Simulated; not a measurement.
# MnN hexadecafluorophthalocyanine (C₃₂F₁₆MnN₉): one molecule under many settings

Aim: run MnN hexadecafluorophthalocyanine (C₃₂F₁₆MnN₉) under a spread of inputs, and see what each costs and gives.

Program: an electronic-structure code, Gaussian basis. Level of theory: the settings change from run to run. These are calculated values, not measurements.

### Step 1. The geometry

An earlier PBE-D4/def2-SVP relaxation fixed the geometry.

58 atoms, charge 0, spin multiplicity 1.

Atoms are counted from 1 here; the program's logs count them from 0.

Bond lengths: F1–C2 1.333 Å, C2–C3 1.414 Å, C2–C9 1.407 Å, C3–F4 1.333 Å, C3–C5 1.407 Å, C5–F6 1.330 Å, C5–C7 1.401 Å, C7–C8 1.417 Å, C7–C25 1.457 Å, C8–C9 1.401 Å, C8–C11 1.457 Å, C9–F10 1.330 Å, C11–N12 1.323 Å, C11–N26 1.382 Å, N12–C13 1.323 Å, C13–N14 1.382 Å, C13–C56 1.457 Å, N14–C15 1.382 Å and more. Angles: F1–C2–C3 118.8°, F1–C2–C9 120.1°, C3–C2–C9 121.0°, C2–C3–F4 118.8°, C2–C3–C5 121.0°, F4–C3–C5 120.1°, C3–C5–F6 119.1°, C3–C5–C7 117.9°, F6–C5–C7 123.0°, C5–C7–C8 121.1°, C5–C7–C25 132.5°, C8–C7–C25 106.3°, C7–C8–C9 121.1°, C7–C8–C11 106.3°, C9–C8–C11 132.5°, C2–C9–C8 117.9°, C2–C9–F10 119.1°, C8–C9–F10 123.0° and more.

As a file:

```xyz
58
charge 0, multiplicity 1
F    -6.0305    5.0139   -0.1161
C    -5.3380    3.8758   -0.0878
C    -6.0415    2.6488   -0.0908
F    -7.3735    2.6715   -0.1218
C    -5.3563    1.4200   -0.0601
F    -6.0552    0.2890   -0.0672
C    -3.9567    1.4517   -0.0193
C    -3.2519    2.6810   -0.0165
C    -3.9315    3.9051   -0.0543
F    -3.3084    5.0796   -0.0556
C    -1.8360    2.3416    0.0267
N    -0.8852    3.2610    0.0296
C     0.3998    2.9477    0.0265
N     0.9667    1.6881    0.0468
C     2.3403    1.8351    0.0239
N     3.2597    0.8844    0.0249
C     2.9465   -0.4006    0.0225
N     1.6867   -0.9675    0.0436
C     1.8337   -2.3410    0.0208
N     0.8830   -3.2605    0.0223
C    -0.4020   -2.9472    0.0206
N    -0.9689   -1.6875    0.0430
C    -2.3424   -1.8346    0.0215
N    -3.2619   -0.8839    0.0239
C    -2.9486    0.4011    0.0231
N    -1.6889    0.9680    0.0464
C    -2.6818   -3.2506   -0.0220
C    -3.9058   -3.9302   -0.0607
F    -5.0804   -3.3072   -0.0643
C    -3.8764   -5.3368   -0.0923
F    -5.0145   -6.0293   -0.1209
C    -2.6494   -6.0404   -0.0927
F    -2.6721   -7.3723   -0.1219
C    -1.4207   -5.3551   -0.0615
F    -0.2896   -6.0540   -0.0658
C    -1.4525   -3.9554   -0.0225
C     3.2497   -2.6804   -0.0222
C     3.9292   -3.9044   -0.0620
F     3.3060   -5.0788   -0.0671
C     5.3358   -3.8752   -0.0931
F     6.0281   -5.0133   -0.1230
C     6.0395   -2.6482   -0.0920
F     7.3715   -2.6710   -0.1206
C     5.3544   -1.4194   -0.0597
F     6.0533   -0.2885   -0.0626
C     3.9546   -1.4512   -0.0211
C     2.6796    3.2511   -0.0192
C     3.9036    3.9308   -0.0605
F     5.0780    3.3077   -0.0669
C     3.8742    5.3374   -0.0924
F     5.0122    6.0299   -0.1238
C     2.6471    6.0409   -0.0902
F     2.6696    7.3728   -0.1199
C     1.4184    5.3555   -0.0564
F     0.2873    6.0542   -0.0587
C     1.4503    3.9559   -0.0172
Mn   -0.0010   -0.0002    0.4568
N    -0.0008   -0.0023    1.9517
```

### Step 2. r2SCANh/STO-3G

This run has charge +1, multiplicity 2, D3(BJ) with three-body dispersion.

in.yaml reads:

```yaml
crystal:
  periodic: [false, false, false]
  atoms:
    - {symbol: F, position_ang: [-6.030474, 5.013928, -0.116127]}
    - {symbol: C, position_ang: [-5.338013, 3.875831, -0.087846]}
    - {symbol: C, position_ang: [-6.041543, 2.648757, -0.090790]}
    - {symbol: F, position_ang: [-7.373490, 2.671477, -0.121810]}
    - {symbol: C, position_ang: [-5.356345, 1.419965, -0.060103]}
    - {symbol: F, position_ang: [-6.055208, 0.288956, -0.067196]}
    - {symbol: C, position_ang: [-3.956711, 1.451742, -0.019260]}
    - {symbol: C, position_ang: [-3.251910, 2.681049, -0.016505]}
    - {symbol: C, position_ang: [-3.931465, 3.905150, -0.054270]}
    - {symbol: F, position_ang: [-3.308403, 5.079645, -0.055565]}
    - {symbol: C, position_ang: [-1.835993, 2.341593, 0.026724]}
    - {symbol: N, position_ang: [-0.885232, 3.261047, 0.029644]}
    - {symbol: C, position_ang: [0.399779, 2.947721, 0.026511]}
    - {symbol: N, position_ang: [0.966723, 1.688056, 0.046842]}
    - {symbol: C, position_ang: [2.340260, 1.835117, 0.023874]}
    - {symbol: N, position_ang: [3.259746, 0.884378, 0.024947]}
    - {symbol: C, position_ang: [2.946461, -0.400616, 0.022481]}
    - {symbol: N, position_ang: [1.686744, -0.967469, 0.043599]}
    - {symbol: C, position_ang: [1.833747, -2.340964, 0.020827]}
    - {symbol: N, position_ang: [0.882987, -3.260486, 0.022337]}
    - {symbol: C, position_ang: [-0.402002, -2.947211, 0.020631]}
    - {symbol: N, position_ang: [-0.968868, -1.687510, 0.043022]}
    - {symbol: C, position_ang: [-2.342383, -1.834611, 0.021450]}
    - {symbol: N, position_ang: [-3.261889, -0.883880, 0.023912]}
    - {symbol: C, position_ang: [-2.948583, 0.401144, 0.023116]}
    - {symbol: N, position_ang: [-1.688913, 0.968033, 0.046354]}
    - {symbol: C, position_ang: [-2.681796, -3.250566, -0.022006]}
    - {symbol: C, position_ang: [-3.905826, -3.930200, -0.060651]}
    - {symbol: F, position_ang: [-5.080362, -3.307206, -0.064288]}
    - {symbol: C, position_ang: [-3.876448, -5.336795, -0.092273]}
    - {symbol: F, position_ang: [-5.014511, -6.029297, -0.120866]}
    - {symbol: C, position_ang: [-2.649397, -6.040351, -0.092706]}
    - {symbol: F, position_ang: [-2.672104, -7.372339, -0.121920]}
    - {symbol: C, position_ang: [-1.420653, -5.355098, -0.061498]}
    - {symbol: F, position_ang: [-0.289630, -6.053970, -0.065802]}
    - {symbol: C, position_ang: [-1.452509, -3.955413, -0.022485]}
    - {symbol: C, position_ang: [3.249686, -2.680374, -0.022235]}
    - {symbol: C, position_ang: [3.929199, -3.904425, -0.062009]}
    - {symbol: F, position_ang: [3.305993, -5.078834, -0.067058]}
    - {symbol: C, position_ang: [5.335797, -3.875195, -0.093089]}
    - {symbol: F, position_ang: [6.028141, -5.013312, -0.123020]}
    - {symbol: C, position_ang: [6.039490, -2.648212, -0.091960]}
    - {symbol: F, position_ang: [7.371482, -2.671038, -0.120578]}
    - {symbol: C, position_ang: [5.354352, -1.419429, -0.059650]}
    - {symbol: F, position_ang: [6.053294, -0.288451, -0.062604]}
    - {symbol: C, position_ang: [3.954649, -1.451152, -0.021089]}
    - {symbol: C, position_ang: [2.679642, 3.251099, -0.019167]}
    - {symbol: C, position_ang: [3.903571, 3.930789, -0.060538]}
    - {symbol: F, position_ang: [5.078048, 3.307715, -0.066948]}
    - {symbol: C, position_ang: [3.874163, 5.337382, -0.092351]}
    - {symbol: F, position_ang: [5.012161, 6.029858, -0.123787]}
    - {symbol: C, position_ang: [2.647074, 6.040870, -0.090224]}
    - {symbol: F, position_ang: [2.669584, 7.372846, -0.119865]}
    - {symbol: C, position_ang: [1.418444, 5.355517, -0.056415]}
    - {symbol: F, position_ang: [0.287300, 6.054210, -0.058654]}
    - {symbol: C, position_ang: [1.450328, 3.955871, -0.017198]}
    - {symbol: Mn, position_ang: [-0.001021, -0.000229, 0.456811]}
    - {symbol: N, position_ang: [-0.000766, -0.002309, 1.951721]}
basis:
  gaussian: {orbitals: STO-3G}
total_charge: 1
magnetization: {spin_polarized: true, initial_magnetization: 1}
hamiltonian: {xc: {name: r2SCANh}, dispersion: d3bjatm}
output: {forces: true}
```

Run with:

```bash
$ dft run in.yaml --threads 4 --pin off --events-out ev --progress --plain --max-ram 46080MiB --backend cuda --devices 0, --max-vram 37GiB
```

The log of the run:

```text
Functional definition: r2SCANh
  name "r2SCANh"
  cite "Bursch, Neugebauer, Ehlert & Grimme, J. Chem. Phys. 156, 134105 (2022) doi:10.1063/5.0086040"
  cite "Furness, Kaplan, Ning, Perdew & Sun, J. Phys. Chem. Lett. 11, 8208 (2020) doi:10.1021/acs.jpclett.0c02405"
  cite "Furness, Kaplan, Ning, Perdew & Sun, J. Phys. Chem. Lett. 11, 9248 (2020) doi:10.1021/acs.jpclett.0c03077"
  parent r2scan
  parameter a = 0.1
  parameter k0 = 0.174
  parameter k1 = 0.065
  parameter a1 = 4.9479
  exchange = (1 - a)*r2scan_x(k0 = k0, k1 = k1, a1 = a1) + a*exact_x
  correlation = r2scan_c
4506 factors; integrals over basis functions are off by at most 4.9e-4 eV
mean field evaluation 1: about -119671.9573 eV, gradient 1.3e2 eV
mean field evaluation 2: about -118977.8292 eV, gradient 2.5e2 eV
mean field evaluation 4: about -119715.2246 eV, gradient 1.3e2 eV
mean field evaluation 8: about -119731.3488 eV, gradient 1.2e2 eV
mean field evaluation 16: about -119804.0124 eV, gradient 3.9e0 eV
mean field evaluation 32: about -119799.7303 eV, gradient 1.9e1 eV
mean field evaluation 64: about -119804.9128 eV, gradient 6.8e0 eV
mean field -119805.50125843 eV, -4402.7709641618 hartree, gradient 1.9e-5 eV, S^2 1.226108; 6 other end points of the search recorded, 0 dependent functions left out
the calculation of the forces begins
reference -119805.50126832 eV, -4402.7709645252 hartree; 212, 211 occupied and 91, 92 virtual orbitals, 4506 factors
Total energy: -119806.55576036 eV, -4402.8097163930 hartree
Atom 0 at    -6.030474     5.013928    -0.116127 Å, force    -0.868886     1.512213    -0.038359 eV/Å
Atom 1 at    -5.338013     3.875831    -0.087846 Å, force    -0.161112    -0.428026    -0.000873 eV/Å
Atom 2 at    -6.041543     2.648757    -0.090790 Å, force     0.288160     0.355196     0.000910 eV/Å
Atom 3 at    -7.373490     2.671477    -0.121810 Å, force    -1.744168    -0.013937    -0.042171 eV/Å
Atom 4 at    -5.356345     1.419965    -0.060103 Å, force     0.603159    -0.282747     0.007947 eV/Å
Atom 5 at    -6.055208     0.288956    -0.067196 Å, force    -0.793388    -1.488438    -0.003713 eV/Å
Atom 6 at    -3.956711     1.451742    -0.019260 Å, force     0.761234     0.247729     0.007036 eV/Å
Atom 7 at    -3.251910     2.681049    -0.016505 Å, force     0.171876    -0.782763     0.003714 eV/Å
Atom 8 at    -3.931465     3.905150    -0.054270 Å, force     0.548908    -0.377878     0.007459 eV/Å
Atom 9 at    -3.308403     5.079645    -0.055565 Å, force     0.883581     1.436559     0.002666 eV/Å
Atom 10 at    -1.835993     2.341593     0.026724 Å, force    -1.271959     0.871163    -0.006830 eV/Å
Atom 11 at    -0.885232     3.261047     0.029644 Å, force    -0.687557     2.542148     0.000224 eV/Å
Atom 12 at     0.399779     2.947721     0.026511 Å, force     0.657528     1.395693    -0.007327 eV/Å
Atom 13 at     0.966723     1.688056     0.046842 Å, force    -2.278073    -3.976258     0.343011 eV/Å
Atom 14 at     2.340260     1.835117     0.023874 Å, force     0.871032     1.273004    -0.009358 eV/Å
Atom 15 at     3.259746     0.884378     0.024947 Å, force     2.541945     0.689478    -0.004852 eV/Å
Atom 16 at     2.946461    -0.400616     0.022481 Å, force     1.395787    -0.657009    -0.008347 eV/Å
Atom 17 at     1.686744    -0.967469     0.043599 Å, force    -3.975384     2.278512     0.347845 eV/Å
Atom 18 at     1.833747    -2.340964     0.020827 Å, force     1.271745    -0.873685    -0.008163 eV/Å
Atom 19 at     0.882987    -3.260486     0.022337 Å, force     0.691612    -2.540684    -0.006389 eV/Å
Atom 20 at    -0.402002    -2.947211     0.020631 Å, force    -0.656538    -1.394760    -0.008004 eV/Å
Atom 21 at    -0.968868    -1.687510     0.043022 Å, force     2.279089     3.973370     0.348663 eV/Å
Atom 22 at    -2.342383    -1.834611     0.021450 Å, force    -0.872851    -1.272077    -0.008380 eV/Å
Atom 23 at    -3.261889    -0.883880     0.023912 Å, force    -2.541631    -0.688180    -0.006645 eV/Å
Atom 24 at    -2.948583     0.401144     0.023116 Å, force    -1.393987     0.655986    -0.008359 eV/Å
Atom 25 at    -1.688913     0.968033     0.046354 Å, force     3.975106    -2.279632     0.343252 eV/Å
Atom 26 at    -2.681796    -3.250566    -0.022006 Å, force     0.782742     0.172040     0.004540 eV/Å
Atom 27 at    -3.905826    -3.930200    -0.060651 Å, force     0.377128     0.549257     0.007642 eV/Å
Atom 28 at    -5.080362    -3.307206    -0.064288 Å, force    -1.436145     0.883454     0.000011 eV/Å
Atom 29 at    -3.876448    -5.336795    -0.092273 Å, force     0.427738    -0.160990    -0.000673 eV/Å
Atom 30 at    -5.014511    -6.029297    -0.120866 Å, force    -1.512392    -0.868907    -0.039276 eV/Å
Atom 31 at    -2.649397    -6.040351    -0.092706 Å, force    -0.354984     0.288204    -0.000965 eV/Å
Atom 32 at    -2.672104    -7.372339    -0.121920 Å, force     0.014033    -1.744094    -0.039418 eV/Å
Atom 33 at    -1.420653    -5.355098    -0.061498 Å, force     0.283080     0.603219     0.007516 eV/Å
Atom 34 at    -0.289630    -6.053970    -0.065802 Å, force     1.488291    -0.793121    -0.001227 eV/Å
Atom 35 at    -1.452509    -3.955413    -0.022485 Å, force    -0.247680     0.762709     0.005556 eV/Å
Atom 36 at     3.249686    -2.680374    -0.022235 Å, force    -0.171232     0.782563     0.005698 eV/Å
Atom 37 at     3.929199    -3.904425    -0.062009 Å, force    -0.549438     0.377287     0.008716 eV/Å
Atom 38 at     3.305993    -5.078834    -0.067058 Å, force    -0.883538    -1.436740    -0.002220 eV/Å
Atom 39 at     5.335797    -3.875195    -0.093089 Å, force     0.161083     0.428113    -0.001200 eV/Å
Atom 40 at     6.028141    -5.013312    -0.123020 Å, force     0.869149    -1.512687    -0.040220 eV/Å
Atom 41 at     6.039490    -2.648212    -0.091960 Å, force    -0.288721    -0.355161    -0.000587 eV/Å
Atom 42 at     7.371482    -2.671038    -0.120578 Å, force     1.744493     0.013939    -0.039193 eV/Å
Atom 43 at     5.354352    -1.419429    -0.059650 Å, force    -0.603750     0.283377     0.007902 eV/Å
Atom 44 at     6.053294    -0.288451    -0.062604 Å, force     0.793831     1.488368     0.000710 eV/Å
Atom 45 at     3.954649    -1.451152    -0.021089 Å, force    -0.763679    -0.247614     0.004215 eV/Å
Atom 46 at     2.679642     3.251099    -0.019167 Å, force    -0.783926    -0.172880     0.006306 eV/Å
Atom 47 at     3.903571     3.930789    -0.060538 Å, force    -0.377629    -0.550236     0.009495 eV/Å
Atom 48 at     5.078048     3.307715    -0.066948 Å, force     1.436723    -0.883338    -0.003040 eV/Å
Atom 49 at     3.874163     5.337382    -0.092351 Å, force    -0.428529     0.160218     0.000819 eV/Å
Atom 50 at     5.012161     6.029858    -0.123787 Å, force     1.512328     0.869060    -0.042688 eV/Å
Atom 51 at     2.647074     6.040870    -0.090224 Å, force     0.354460    -0.288464    -0.001480 eV/Å
Atom 52 at     2.669584     7.372846    -0.119865 Å, force    -0.014140     1.744461    -0.039715 eV/Å
Atom 53 at     1.418444     5.355517    -0.056415 Å, force    -0.284369    -0.601831     0.009721 eV/Å
Atom 54 at     0.287300     6.054210    -0.058654 Å, force    -1.487906     0.794093     0.001347 eV/Å
Atom 55 at     1.450328     3.955871    -0.017198 Å, force     0.248013    -0.761561     0.003834 eV/Å
Atom 56 at    -0.001021    -0.000229     0.456811 Å, force     0.000932    -0.005940     4.199752 eV/Å
Atom 57 at    -0.000766    -0.002309     1.951721 Å, force    -0.001196     0.008228    -5.276838 eV/Å
Dipole moment:    -0.000067     0.000057    -0.111941 e Å
```

Run time: 54 s. Hardware: 1 × H100 (card shared with other runs) with 4 threads of AMD EPYC 7R13, shared host; peak host memory 5.2 GiB.

Largest force 5.277 eV/Å, ⟨S²⟩ 1.226. The spin excess of 0.48 shows a contaminated determinant.

### Step 3. B97/6-31G

Set apart from the defaults: density fitting with def2-universal-jkfit, the search for lower states set to off.

Changes to in.yaml since step 2:

```diff
@@ -62,6 +62,4 @@
 basis:
-  gaussian: {orbitals: STO-3G}
-total_charge: 1
-magnetization: {spin_polarized: true, initial_magnetization: 1}
-hamiltonian: {xc: {name: r2SCANh}, dispersion: d3bjatm}
-output: {forces: true}
+  gaussian: {orbitals: 6-31G, fitting: {mean_field: def2-universal-jkfit}}
+hamiltonian: {xc: {name: B97}}
+scf: {lower_state_search: off}
```

The command is unchanged.

The log of the run:

```text
Functional definition: B97
  name "B97"
  cite "Becke, J. Chem. Phys. 107, 8554 (1997) doi:10.1063/1.475007"
  parameter cx = 0.1943
  parameter cx0 = 0.8094
  parameter cx1 = 0.5073
  parameter cx2 = 0.7481
  parameter css0 = 0.1737
  parameter css1 = 2.3487
  parameter css2 = -2.4868
  parameter cos0 = 0.9454
  parameter cos1 = 0.7471
  parameter cos2 = -4.5961
  exchange = spin_sum(e_x_unif_s*poly(b97_u_x, cx0, cx1, cx2)) + cx*exact_x
  correlation = spin_sum(e_c_pw_same_spin*poly(b97_u_same, css0, css1, css2))
      + integral(e_c_pw_opposite_spin*poly(b97_u_opposite, cos0, cos1, cos2))
these checks for a lower state are left out or cut short: stability, starts, cluster_reference, orbital_swaps, neighbouring_geometries, increment
4589 factors; integrals over basis functions are off by at most 2.1e-3 eV
mean field evaluation 1: about -121290.9997 eV, gradient 1.2e2 eV
mean field evaluation 2: about -121079.3863 eV, gradient 3.9e2 eV
mean field evaluation 4: about -121307.5265 eV, gradient 9.8e1 eV
mean field evaluation 8: about -121307.5073 eV, gradient 9.8e1 eV
mean field evaluation 16: about -121320.5594 eV, gradient 1.9e-6 eV
mean field -121320.55942564 eV, -4458.4483248634 hartree, gradient 1.9e-6 eV, S^2 0.000000; 0 other end points of the search recorded, 0 dependent functions left out
reference -121320.55947373 eV, -4458.4483266309 hartree; 212, 212 occupied and 330, 330 virtual orbitals, 4589 factors
Total energy: -121320.55947373 eV, -4458.4483266309 hartree
Checks for a lower state left out: stability, starts, cluster_reference, orbital_swaps, neighbouring_geometries, increment
```

It took 10 s on 1 × H100 (card shared with other runs) with 4 threads of AMD EPYC 7R13, shared host; peak host memory 1.4 GiB.

[end of part 1 of 2]
